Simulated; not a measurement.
# ZnSe: symmetry broken, then relaxed, part 2 of 2

Aim: for ZnSe, break the symmetry and see whether a relaxation comes back.

DFT r2SCAN, scalar-relativistic, plane waves, PAW.

### Step 7. The disturbed cell, one point

The input, input.yaml:

```yaml
crystal:
  lattice:
    - [0.0, 2.8329452312, 2.8329452312]
    - [2.8329452312, 0.0, 2.8329452312]
    - [2.8329452312, 2.8329452312, 0.0]
  atoms:
    - { symbol: Zn, position: [0.0427916008, 0.0131886705, -0.0062527223] }
    - { symbol: Se, position: [0.7072083992, 0.7368113295, 0.7562527223] }
basis:
  ecutwfc: 500
kpoints:
  mp_grid: { grid: [8, 8, 8] }
hamiltonian:
  xc: r2scan
scf:
  occupations: { method: gaussian, width: 0.05 }
output:
  forces: true
  stress: true
  eigenvalues: true
```

Run with:

```console
$ dft run input.yaml --threads 2 --pin off --max-ram 5120MiB --backend cpu --events-out ev --progress --plain --runs-dir out
```

Output (excerpt; [...] marks lines left out):

```text
Warning: RAYON_NUM_THREADS=2 ignored (pool sized by the plan → 2); use --threads N
[...]
Pseudopotentials: kind: paw
Pseudopotential: Zn, paw, valence charge 12, recommended cutoff 500 eV (meta_gga), Zn.paw
Pseudopotential: Se, paw, valence charge 16, recommended cutoff 500 eV (meta_gga), Se.paw
Functional definition: r2SCAN
[...]
Crystal: 2 atoms, lattice volume = 45.472 Å³
[...]
  atom   2  Se    -1.11431466     1.22231912     1.71461246
[...]
--- Stress (GPa, compression-positive) ---
        5.295756      -6.493828      -4.307668
       -6.493828       3.530852       3.178430
       -4.307668       3.178430       2.033173
  P = ⅓ Tr σ = 3.6199 GPa (36.199 kbar)
--- Band table (eV; the first three rows and the last of 260) ---
  k-point 0: bands = ["-41.1110", "-41.1019", "-41.0643", "-41.0382", "-41.0351", "-7.3540", "-0.6124", "-0.4600", "-0.2171", "-0.0330", "-0.0087", "5.9028", "6.5570", "6.6445", "8.4003", "12.6683", "13.0280", "13.3933"]
[...]
```

Wall time 23 s (2 threads of AMD EPYC 7R43 (Zen 3), shared host); peak memory 0.72 GiB.

### Step 8. Relaxation of the disturbed structure

input.yaml: that of step 7 with these lines changed.

```diff
@@ -20 +20,6 @@
   eigenvalues: true
+relax:
+  adjacent_minimum: "off"
+  f_tol: 0.01
+  max_steps: 80
+  cell: { stress_tol: 0.1 }
```

Run with:

```console
$ dft run input.yaml --threads 2 --pin off --max-ram 5120MiB --backend cpu --events-out ev --progress --plain --runs-dir out
```

Output:

```text
Warning: RAYON_NUM_THREADS=2 ignored (pool sized by the plan → 2); use --threads N
Engine: dft, x86_64-unknown-linux-gnu
Pseudopotentials: kind: paw
Pseudopotential: Zn, paw, valence charge 12, recommended cutoff 500 eV (meta_gga), Zn.paw
Pseudopotential: Se, paw, valence charge 16, recommended cutoff 500 eV (meta_gga), Se.paw
Functional definition: r2SCAN
  parameter k0 = 0.174
  parameter k1 = 0.065
  parameter a1 = 4.9479
  exchange = r2scan_x(k0 = k0, k1 = k1, a1 = a1)
  correlation = r2scan_c
Crystal: 2 atoms, lattice volume = 45.472 Å³
Basis set: ecut = 500 eV, 1139 PW (Γ), exchange–correlation on 120×120×120 points (64 copies of the dense FFT grid, shifted against one another)
Bands: 18, of which v1, the nominal top of the filled ones, is band 14 counted from 1 (13 counted from 0)
Symmetry: 1 space group operations
Space group: P1 (ITA 1), of the structure as read, at distance tolerance 3.6e-5 Å
k-points: 260 of 512 (time reversal used)
Non-local potential: Zn, projectors of the file, l = 0: 2, l = 1: 2, l = 2: 3, l = 3: 1
Non-local potential: Se, projectors of the file, l = 0: 2, l = 1: 2, l = 2: 3, l = 3: 1
PAW form: soft (Blöchl's): semilocal exchange-correlation on the pseudo side does not see the compensation charge
PAW frozen core: Zn, regenerated for the run's functional (the file was generated under x = pbe(κ = 0.804, μ = 0.2195149727645171), c = pbe(β = 0.06672455060314922))
PAW frozen core: Se, regenerated for the run's functional (the file was generated under x = pbe(κ = 0.804, μ = 0.2195149727645171), c = pbe(β = 0.06672455060314922))
PAW one-centre angular grid: Zn, 590 points (default); XC on 261 of its mesh's 2673 points in the sphere
PAW one-centre angular grid: Se, 590 points (default); XC on 160 Gauss nodes
Initial density: superposition of atomic densities (neutral atoms: chi_scale 0, normalization atom), corrected by the library's trained network
Initial wavefunctions: pseudopotential atomic-orbital guess
Functional: x = r2scan, c = r2scan; τ floored in thin density (d = 2e-4 eV/Å³)
SCF iter   1: F=—  HF=-8805.126098 eV  |F-HF|=—  |Δ(HF+E_count)|=         —  Δρ=1.40e-2  dr2=4.14e-2  dr2_τ=7.05e-3  ethr=1.77e-3  ⟨swp⟩=5.6  Hψ=24573  notcnv=0
preconditioner: auto → none  [insulator: Δε(μ)=1.732 eV  Ē_g=12.871 eV  σ=0.050 eV  W_gap=1.00  n_scr=14 (ndim 8)  ℏωp=23.4 eV  f_vac=0.111  D(μ)=0.00/eV (n_scr^D=0)  ε∞_Penn≈4.3]
SCF iter   2: F=—  HF=-8805.126586 eV  |F-HF|=—  |Δ(HF+E_count)|=   4.88e-4  Δρ=3.22e-3  dr2=5.25e-3  dr2_τ=1.91e-4  ethr=1.48e-4  ⟨swp⟩=2.1  Hψ=9897  notcnv=0
SCF iter   3: F=—  HF=-8805.123096 eV  |F-HF|=—  |Δ(HF+E_count)|=   3.49e-3  Δρ=2.68e-3  dr2=1.35e-3  dr2_τ=1.18e-5  ethr=1.87e-5  ⟨swp⟩=2.0  Hψ=7800  notcnv=0
SCF iter   4: F=—  HF=-8805.123280 eV  |F-HF|=—  |Δ(HF+E_count)|=   1.83e-4  Δρ=5.48e-4  dr2=8.24e-5  dr2_τ=4.11e-6  ethr=4.83e-6  ⟨swp⟩=2.0  Hψ=8834  notcnv=0
SCF iter   5: F=—  HF=-8805.123271 eV  |F-HF|=—  |Δ(HF+E_count)|=   8.81e-6  Δρ=3.77e-5  dr2=4.12e-7  dr2_τ=1.81e-8  ethr=2.94e-7  ⟨swp⟩=2.0  Hψ=8320  notcnv=0
SCF iter   6: F=—  HF=-8805.123271 eV  |F-HF|=—  |Δ(HF+E_count)|=   9.52e-8  Δρ=2.17e-5  dr2=1.67e-7  dr2_τ=3.56e-9  ethr=3.57e-10  ⟨swp⟩=6.3  Hψ=23555  notcnv=0
SCF iter   7: F=-8805.123271 eV  HF=-8805.123271 eV  |F-HF|=3.94e-9  |Δ(HF+E_count)|=   3.79e-9  Δρ=4.67e-6  dr2=5.36e-9  dr2_τ=9.59e-11  ethr=3.57e-10  ⟨swp⟩=5.0  Hψ=19214  notcnv=0
SCF 1 converged in 7 iterations: F = -8805.123271 eV  dr2 = 5.36e-9
relax step   1: F+E_penalty+E_count = -8805.12327084 eV  Δ(F+E_penalty+E_count) = +0.000e0 eV  max|allowed force component| = 1.715e0 eV/Å  Δτ_max = 0.0000 Å  P = +3.620 GPa  Ω = 45.472 Å³  (7 SCF iters, dr2 threshold 1.00e-7 eV, accepted)
Crystal: 2 atoms, lattice volume = 45.036 Å³
Basis set: ecut = 500 eV, 1145 PW (Γ), exchange–correlation on 120×120×120 points (64 copies of the dense FFT grid, shifted against one another)
Initial density: handed on by an earlier stage of this run
Initial wavefunctions: those handed on with the density
iter 1 solved again at ethr=2.14e-4 eV; its pass at ethr=3.10e-3 eV (dr2=5.99e-2 eV) is discarded
SCF iter   1: F=—  HF=-8805.326763 eV  |F-HF|=—  |Δ(HF+E_count)|=         —  Δρ=1.49e-2  dr2=6.04e-2  dr2_τ=9.39e-2  ethr=2.14e-4  ⟨swp⟩=1.1  Hψ=29425  notcnv=0
preconditioner: auto → none  [insulator: Δε(μ)=1.612 eV  Ē_g=12.723 eV  σ=0.050 eV  W_gap=1.00  n_scr=14 (ndim 8)  ℏωp=23.5 eV  f_vac=0.110  D(μ)=0.00/eV (n_scr^D=0)  ε∞_Penn≈4.4]
SCF iter   2: F=—  HF=-8805.388667 eV  |F-HF|=—  |Δ(HF+E_count)|=   6.19e-2  Δρ=5.23e-3  dr2=6.01e-3  dr2_τ=4.77e-4  ethr=2.14e-4  ⟨swp⟩=3.1  Hψ=9105  notcnv=0
SCF iter   3: F=—  HF=-8805.389188 eV  |F-HF|=—  |Δ(HF+E_count)|=   5.21e-4  Δρ=2.82e-3  dr2=1.66e-3  dr2_τ=3.19e-5  ethr=2.15e-5  ⟨swp⟩=2.0  Hψ=9878  notcnv=0
SCF iter   4: F=—  HF=-8805.389497 eV  |F-HF|=—  |Δ(HF+E_count)|=   3.09e-4  Δρ=9.36e-4  dr2=2.09e-4  dr2_τ=3.71e-6  ethr=5.94e-6  ⟨swp⟩=2.0  Hψ=7790  notcnv=0
SCF iter   5: F=—  HF=-8805.389607 eV  |F-HF|=—  |Δ(HF+E_count)|=   1.10e-4  Δρ=2.46e-4  dr2=1.75e-5  dr2_τ=4.33e-7  ethr=7.46e-7  ⟨swp⟩=2.0  Hψ=6920  notcnv=0
SCF iter   6: F=—  HF=-8805.389623 eV  |F-HF|=—  |Δ(HF+E_count)|=   1.65e-5  Δρ=6.80e-5  dr2=1.30e-6  dr2_τ=5.66e-8  ethr=6.24e-8  ⟨swp⟩=2.4  Hψ=7839  notcnv=0
SCF iter   7: F=-8805.389624 eV  HF=-8805.389624 eV  |F-HF|=2.66e-9  |Δ(HF+E_count)|=   5.60e-7  Δρ=7.14e-6  dr2=9.77e-9  dr2_τ=4.31e-10  ethr=7.14e-10  ⟨swp⟩=6.2  Hψ=25278  notcnv=0
SCF 2 converged in 7 iterations: F = -8805.389624 eV  dr2 = 9.77e-9
relax step   2: F+E_penalty+E_count = -8805.38962383 eV  Δ(F+E_penalty+E_count) = -2.664e-1 eV  max|allowed force component| = 9.148e-1 eV/Å  Δτ_max = 0.0942 Å  P = +1.693 GPa  Ω = 45.036 Å³  energy of the carried Pulay correction = +6.870e-5 eV  (7 SCF iters, dr2 threshold 2.00e-7 eV, accepted)
Crystal: 2 atoms, lattice volume = 45.542 Å³
Basis set: ecut = 500 eV, 1173 PW (Γ), exchange–correlation on 120×120×120 points (64 copies of the dense FFT grid, shifted against one another)
iter 1 solved again at ethr=2.02e-4 eV; its pass at ethr=3.10e-3 eV (dr2=5.67e-2 eV) is discarded
SCF iter   1: F=—  HF=-8805.434380 eV  |F-HF|=—  |Δ(HF+E_count)|=         —  Δρ=1.46e-2  dr2=5.75e-2  dr2_τ=9.19e-2  ethr=2.02e-4  ⟨swp⟩=1.0  Hψ=31067  notcnv=0
preconditioner: auto → none  [insulator: Δε(μ)=1.778 eV  Ē_g=12.585 eV  σ=0.050 eV  W_gap=1.00  n_scr=14 (ndim 8)  ℏωp=23.3 eV  f_vac=0.119  D(μ)=0.00/eV (n_scr^D=0)  ε∞_Penn≈4.4]
SCF iter   2: F=—  HF=-8805.495020 eV  |F-HF|=—  |Δ(HF+E_count)|=   6.06e-2  Δρ=4.72e-3  dr2=4.28e-3  dr2_τ=4.28e-4  ethr=2.02e-4  ⟨swp⟩=3.1  Hψ=9004  notcnv=0
SCF iter   3: F=—  HF=-8805.496363 eV  |F-HF|=—  |Δ(HF+E_count)|=   1.34e-3  Δρ=2.05e-3  dr2=8.57e-4  dr2_τ=1.30e-5  ethr=1.53e-5  ⟨swp⟩=2.0  Hψ=8264  notcnv=0
SCF iter   4: F=—  HF=-8805.496839 eV  |F-HF|=—  |Δ(HF+E_count)|=   4.77e-4  Δρ=9.70e-4  dr2=2.65e-4  dr2_τ=3.74e-6  ethr=3.06e-6  ⟨swp⟩=2.0  Hψ=8680  notcnv=0
SCF iter   5: F=—  HF=-8805.496804 eV  |F-HF|=—  |Δ(HF+E_count)|=   3.53e-5  Δρ=1.83e-4  dr2=6.74e-6  dr2_τ=2.42e-7  ethr=9.47e-7  ⟨swp⟩=2.0  Hψ=7292  notcnv=0
SCF iter   6: F=—  HF=-8805.496811 eV  |F-HF|=—  |Δ(HF+E_count)|=   6.86e-6  Δρ=2.06e-5  dr2=1.66e-7  dr2_τ=1.01e-8  ethr=7.14e-10  ⟨swp⟩=5.0  Hψ=25873  notcnv=0
SCF iter   7: F=-8805.496811 eV  HF=-8805.496811 eV  |F-HF|=4.65e-9  |Δ(HF+E_count)|=   2.77e-8  Δρ=7.34e-6  dr2=2.01e-8  dr2_τ=4.90e-10  ethr=5.93e-10  ⟨swp⟩=2.9  Hψ=17848  notcnv=0
SCF 3 converged in 7 iterations: F = -8805.496811 eV  dr2 = 2.01e-8
relax step   3: F+E_penalty+E_count = -8805.49681090 eV  Δ(F+E_penalty+E_count) = -1.072e-1 eV  max|allowed force component| = 4.644e-3 eV/Å  Δτ_max = 0.0907 Å  P = -0.116 GPa  Ω = 45.542 Å³  energy of the carried Pulay correction = -1.099e-5 eV  (7 SCF iters, dr2 threshold 2.00e-7 eV, accepted)
Crystal: 2 atoms, lattice volume = 45.464 Å³
Basis set: ecut = 500 eV, 1141 PW (Γ), exchange–correlation on 120×120×120 points (64 copies of the dense FFT grid, shifted against one another)
iter 1 solved again at ethr=8.86e-7 eV; its pass at ethr=3.10e-3 eV (dr2=2.48e-4 eV) is discarded
SCF iter   1: F=—  HF=-8805.497446 eV  |F-HF|=—  |Δ(HF+E_count)|=         —  Δρ=1.04e-3  dr2=2.49e-4  dr2_τ=6.01e-4  ethr=8.86e-7  ⟨swp⟩=2.1  Hψ=28977  notcnv=0
preconditioner: auto → none  [insulator: Δε(μ)=1.856 eV  Ē_g=12.563 eV  σ=0.050 eV  W_gap=1.00  n_scr=14 (ndim 8)  ℏωp=23.4 eV  f_vac=0.116  D(μ)=0.00/eV (n_scr^D=0)  ε∞_Penn≈4.5]
SCF iter   2: F=—  HF=-8805.498566 eV  |F-HF|=—  |Δ(HF+E_count)|=   1.12e-3  Δρ=4.62e-4  dr2=5.19e-5  dr2_τ=1.14e-6  ethr=8.86e-7  ⟨swp⟩=2.0  Hψ=7901  notcnv=0
SCF iter   3: F=—  HF=-8805.498574 eV  |F-HF|=—  |Δ(HF+E_count)|=   7.56e-6  Δρ=1.65e-4  dr2=5.19e-6  dr2_τ=1.19e-7  ethr=1.85e-7  ⟨swp⟩=2.0  Hψ=6259  notcnv=0
SCF iter   4: F=—  HF=-8805.498577 eV  |F-HF|=—  |Δ(HF+E_count)|=   3.50e-6  Δρ=7.09e-5  dr2=1.54e-6  dr2_τ=2.38e-8  ethr=1.85e-8  ⟨swp⟩=2.0  Hψ=7020  notcnv=0
SCF iter   5: F=-8805.498577 eV  HF=-8805.498577 eV  |F-HF|=5.92e-9  |Δ(HF+E_count)|=   7.16e-7  Δρ=1.61e-5  dr2=6.24e-8  dr2_τ=1.31e-9  ethr=7.14e-10  ⟨swp⟩=3.1  Hψ=19557  notcnv=0
SCF 4 converged in 5 iterations: F = -8805.498577 eV  dr2 = 6.24e-8
relax step   4: F+E_penalty+E_count = -8805.49857656 eV  Δ(F+E_penalty+E_count) = -1.766e-3 eV  max|allowed force component| = 4.255e-4 eV/Å  Δτ_max = 0.0065 Å  P = -0.004 GPa  Ω = 45.464 Å³  energy of the carried Pulay correction = +1.214e-6 eV  (5 SCF iters, dr2 threshold 2.00e-7 eV, accepted)
Crystal: 2 atoms, lattice volume = 45.461 Å³
iter 1 solved again at ethr=2.52e-8 eV; its pass at ethr=3.10e-3 eV (dr2=7.06e-6 eV) is discarded
SCF iter   1: F=—  HF=-8805.498584 eV  |F-HF|=—  |Δ(HF+E_count)|=         —  Δρ=1.94e-4  dr2=8.09e-6  dr2_τ=1.96e-5  ethr=2.52e-8  ⟨swp⟩=2.9  Hψ=27692  notcnv=0
preconditioner: auto → none  [insulator: Δε(μ)=1.867 eV  Ē_g=12.562 eV  σ=0.050 eV  W_gap=1.00  n_scr=14 (ndim 8)  ℏωp=23.4 eV  f_vac=0.117  D(μ)=0.00/eV (n_scr^D=0)  ε∞_Penn≈4.5]
SCF iter   2: F=—  HF=-8805.498621 eV  |F-HF|=—  |Δ(HF+E_count)|=   3.72e-5  Δρ=8.74e-5  dr2=1.77e-6  dr2_τ=3.99e-8  ethr=2.52e-8  ⟨swp⟩=2.0  Hψ=7020  notcnv=0
SCF iter   3: F=—  HF=-8805.498621 eV  |F-HF|=—  |Δ(HF+E_count)|=   4.65e-7  Δρ=3.13e-5  dr2=1.84e-7  dr2_τ=3.61e-9  ethr=6.33e-9  ⟨swp⟩=2.1  Hψ=5815  notcnv=0
SCF iter   4: F=—  HF=-8805.498621 eV  |F-HF|=—  |Δ(HF+E_count)|=   1.61e-7  Δρ=1.34e-5  dr2=5.22e-8  dr2_τ=5.68e-10  ethr=1.60e-10  ⟨swp⟩=6.0  Hψ=22603  notcnv=0
SCF iter   5: F=-8805.498621 eV  HF=-8805.498621 eV  |F-HF|=5.89e-10  |Δ(HF+E_count)|=   2.58e-8  Δρ=2.93e-6  dr2=2.13e-9  dr2_τ=4.20e-11  ethr=1.60e-10  ⟨swp⟩=4.2  Hψ=15401  notcnv=0
SCF 5 converged in 5 iterations: F = -8805.498621 eV  dr2 = 2.13e-9
relax step   5: F+E_penalty+E_count = -8805.49862134 eV  Δ(F+E_penalty+E_count) = -4.478e-5 eV  max|allowed force component| = 1.942e-4 eV/Å  Δτ_max = 0.0012 Å  P = -0.000 GPa  Ω = 45.461 Å³  energy of the carried Pulay correction = +1.658e-6 eV  (5 SCF iters, dr2 threshold 4.49e-8 eV, accepted)
Initial wavefunctions: pseudopotential atomic-orbital guess (no wavefunctions were taken with the density)
iter 1 solved again at ethr=6.96e-8 eV; its pass at ethr=3.10e-3 eV (dr2=1.95e-5 eV) is discarded
SCF iter   1: F=—  HF=-8805.498620 eV  |F-HF|=—  |Δ(HF+E_count)|=         —  Δρ=2.91e-6  dr2=1.99e-9  dr2_τ=4.89e-11  ethr=6.96e-8  ⟨swp⟩=3.0  Hψ=35763  notcnv=0
eigensolver tolerance schedule: the retry pair's looser diagonalisation over-reported the residual by 9780.46 of it (diagonalisation noise at 0.28 of the residual, at the tolerance the schedule requests for it); recorded, not acted on — ethr = c·dr2/N_el stays at c = 1.0e-1
preconditioner: auto → none  [insulator: Δε(μ)=1.867 eV  Ē_g=12.561 eV  σ=0.050 eV  W_gap=1.00  n_scr=14 (ndim 8)  ℏωp=23.4 eV  f_vac=0.117  D(μ)=0.00/eV (n_scr^D=0)  ε∞_Penn≈4.5]
SCF iter   2: F=—  HF=-8805.498620 eV  |F-HF|=—  |Δ(HF+E_count)|=   1.25e-7  Δρ=1.63e-6  dr2=5.94e-10  dr2_τ=1.11e-11  ethr=7.11e-12  ⟨swp⟩=2.2  Hψ=8422  notcnv=0
SCF iter   3: F=—  HF=-8805.498620 eV  |F-HF|=—  |Δ(HF+E_count)|=  3.66e-10  Δρ=7.81e-7  dr2=1.49e-10  dr2_τ=2.68e-12  ethr=2.12e-12  ⟨swp⟩=2.0  Hψ=6759  notcnv=0
SCF iter   4: F=-8805.498620 eV  HF=-8805.498620 eV  |F-HF|=5.46e-12  |Δ(HF+E_count)|=  1.20e-10  Δρ=1.22e-7  dr2=7.67e-12  dr2_τ=3.13e-13  ethr=1.00e-12  ⟨swp⟩=4.2  Hψ=16587  notcnv=0
SCF 6 converged in 4 iterations: F = -8805.498620 eV  dr2 = 7.67e-12
relax step   6: F+E_penalty+E_count = -8805.49862039 eV  Δ(F+E_penalty+E_count) = +9.468e-7 eV  max|allowed force component| = 2.074e-4 eV/Å  Δτ_max = 0.0000 Å  P = -0.001 GPa  Ω = 45.461 Å³  stress off target by 8.96e-3 GPa  SCF on the basis re-selected at this cell (its energy is not comparable with the rows above)  (4 SCF iters)
basis re-selected at this cell: Δ(F+E_penalty+E_count) = +9.468e-7 eV, ΔP = -0.001 GPa vs the last step (what re-selecting the basis moved, of the pressure what is left beyond the Pulay correction that the steps carried, after the strain that the cell walked since its last selection, with what the two solves' SCF thresholds leave and, on support functions, any second-order correction that the steps lacked; it is no measure of the basis error at this ecutwfc). This SCF's stress stands 8.96e-3 GPa from its target on what of the cell is left free (relax.cell.stress_tol is 1.00e-1 GPa) and its largest allowed force component is 2.07e-4 eV/Å (relax.f_tol is 1.00e-2 eV/Å): within both
SCF converged after 4 iterations
Free energy (F): -8805.498620 eV
Harris-Foulkes:  -8805.498620 eV  (|F-HF|=5.46e-12)
Internal energy: -8805.498620 eV  (E = F + TS)
E sigma→0 (E₀):  -8805.498620 eV
Fermi energy:    7.416404 eV
--- Per-component energies (eV) ---
  E_band       = -399.386816
  E_kinetic    = 249.557049
  E_local      = -4396.169717  (includes V_loc(G=0)·N_el)
  E_nonlocal   = 22.941854
  E_hartree    = 2039.797784
  E_xc         = -222.228531
  E_vxc        = -159.281542  (∫ρ·V_xc dr)
  E_paw        = -3775.474557  (= ΣΔE_a)
  E_vpaw       = -204.106692  (= ΣTr[D̂ρ^β])
  E_aug_tail   = -0.000240  (compensation charges beyond the density's cutoff)
  E_vtau       = 8.076922  (kinetic-family band-sum trace: ∫τ·v_τ [+ j·A + Jᵃ·Aᵃ] dr)
  E_ewald      = -2721.974873
  E_core_change = -1.947389  (= ΣΔE_core)
  E_smearing   = -0.000000  (= −TS)
  E_closure    = -0.000000  (closes the sum)
  Σ components = -8805.498620   (vs F -8805.498620, Δ=0.00e0)
--- Forces (eV/Å), atoms counted from 1 ---
  atom   1  Zn     0.00012006    -0.00016324    -0.00020725
  atom   2  Se    -0.00012018     0.00016334     0.00020745
  max |Σ_I F_I| component: 2.06e-7 eV/Å
--- Stress (GPa, compression-positive) ---
       -0.005015       0.003856       0.002271
        0.003856      -0.002657      -0.003134
        0.002271      -0.003134       0.003598
  P = ⅓ Tr σ = -0.0014 GPa (-0.014 kbar)
--- Band table (eV; the first three rows and the last of 260) ---
  k-point 0: bands = ["-41.0942", "-41.0942", "-41.0942", "-41.0882", "-41.0882", "-7.2373", "-0.2141", "-0.2140", "-0.2140", "0.1883", "0.1884", "6.4809", "6.4817", "6.4822", "8.3496", "12.8009", "12.8023", "12.8026"]
  k-point 1: bands = ["-41.0942", "-41.0942", "-41.0941", "-41.0882", "-41.0882", "-7.1327", "-0.2049", "-0.1975", "-0.1973", "0.1870", "0.1871", "5.2292", "6.3273", "6.3285", "9.2705", "12.7322", "13.0623", "13.0635"]
  k-point 2: bands = ["-41.0942", "-41.0941", "-41.0941", "-41.0882", "-41.0881", "-6.8611", "-0.1603", "-0.1602", "-0.1428", "0.1886", "0.1887", "3.4452", "5.9966", "5.9979", "9.7556", "13.4412", "13.4424", "13.5713"]
  k-point 259: bands = ["-41.0941", "-41.0940", "-41.0940", "-41.0882", "-41.0881", "-6.4176", "-0.1194", "-0.1193", "0.2066", "0.2067", "0.3487", "1.1722", "5.5948", "5.5967", "9.5353", "13.3517", "13.3536", "15.5489"]
--- Relaxed structure (5 steps of the walk, 5 accepted, 1 SCFs on fresh bases) ---
  F+E_penalty+E_count = -8805.49862039 eV   max|allowed force component| = 2.074e-4 eV/Å   (the final SCF, on the basis selected at the relaxed cell)
  cell:  # Å, volume = 45.4615 Å³
    - [-0.00025237565834127255, 2.8329455962575665, 2.8324703852423836]
    - [2.83290643589029, -3.4738198190338576e-5, 2.832252747782233]
    - [2.8328472076975224, 2.8326687306046483, 2.4489994577228696e-5]
  atoms:
    - { symbol: Zn, position: [3.0332568317199518e-5, -4.936693316342835e-6, -1.3475674963133164e-5] }
    - { symbol: Se, position: [0.7499696674316826, 0.7500049366933169, 0.7500134756749629] }
```

Run time: 2.2 min. Hardware: 2 threads of AMD EPYC 7R43 (Zen 3), shared host; peak memory 0.76 GiB.

Step by step:

```csv
step,energy from step 1 (eV/cell),largest force component (eV/Å),pressure (GPa),volume (Å³)
1,0.0000,1.7146,3.62,45.47
2,-0.2664,0.9148,1.69,45.04
3,-0.3735,0.0046,-0.12,45.54
4,-0.3753,0.0004,0.00,45.46
5,-0.3754,0.0002,0.00,45.46
6,-0.3753,0.0002,0.00,45.46
```

Step 1 is the start. Step 6 repeats the geometry before it on a plane-wave basis chosen anew for that cell, so its energy need not be comparable with the rows above.

|  | before | after | change |
| --- | --- | --- | --- |
| a (Å) | 4.006 | 4.006 | 0.0 % |
| b (Å) | 4.006 | 4.006 | 0.0 % |
| c (Å) | 4.006 | 4.006 | 0.0 % |
| volume (Å³/atom) | 22.74 | 22.73 | 0.0 % |
| shortest distance (Å) | 2.189 | 2.453 | +12.1 % |
| space group (0.01 Å) | P1 | F-43m | changed |

### Step 9. Outcome

The summary covers parts 1 to 2. Changes of volume or cell count from the first structure of part 1.

| quantity | value |
| --- | --- |
| cost of the disturbance (symmetry broken, then relaxed, step 3) | 131.1 meV/atom |
| end of the relaxation, from the reference (symmetry broken, then relaxed, step 3) | +0.0 meV/atom |
| final space group (symmetry broken, then relaxed, step 3) | F-43m (tolerance 0.05 Å; reference F-43m) |
| volume change (symmetry broken, then relaxed, step 3) | -0.04 % |
| cost of the disturbance (symmetry broken, then relaxed, step 6) | 187.7 meV/atom |
| end of the relaxation, from the reference (symmetry broken, then relaxed, step 6) | -0.0 meV/atom |
| final space group (symmetry broken, then relaxed, step 6) | F-43m (tolerance 0.05 Å; reference F-43m) |
| volume change (symmetry broken, then relaxed, step 6) | -0.02 % |

Symmetry broken, then relaxed, step 3: it comes back to the reference (within 1.5 meV/atom), so the structure resists this disturbance. Symmetry broken, then relaxed, step 6: it comes back to the reference (within 1.5 meV/atom), so the structure resists this disturbance.
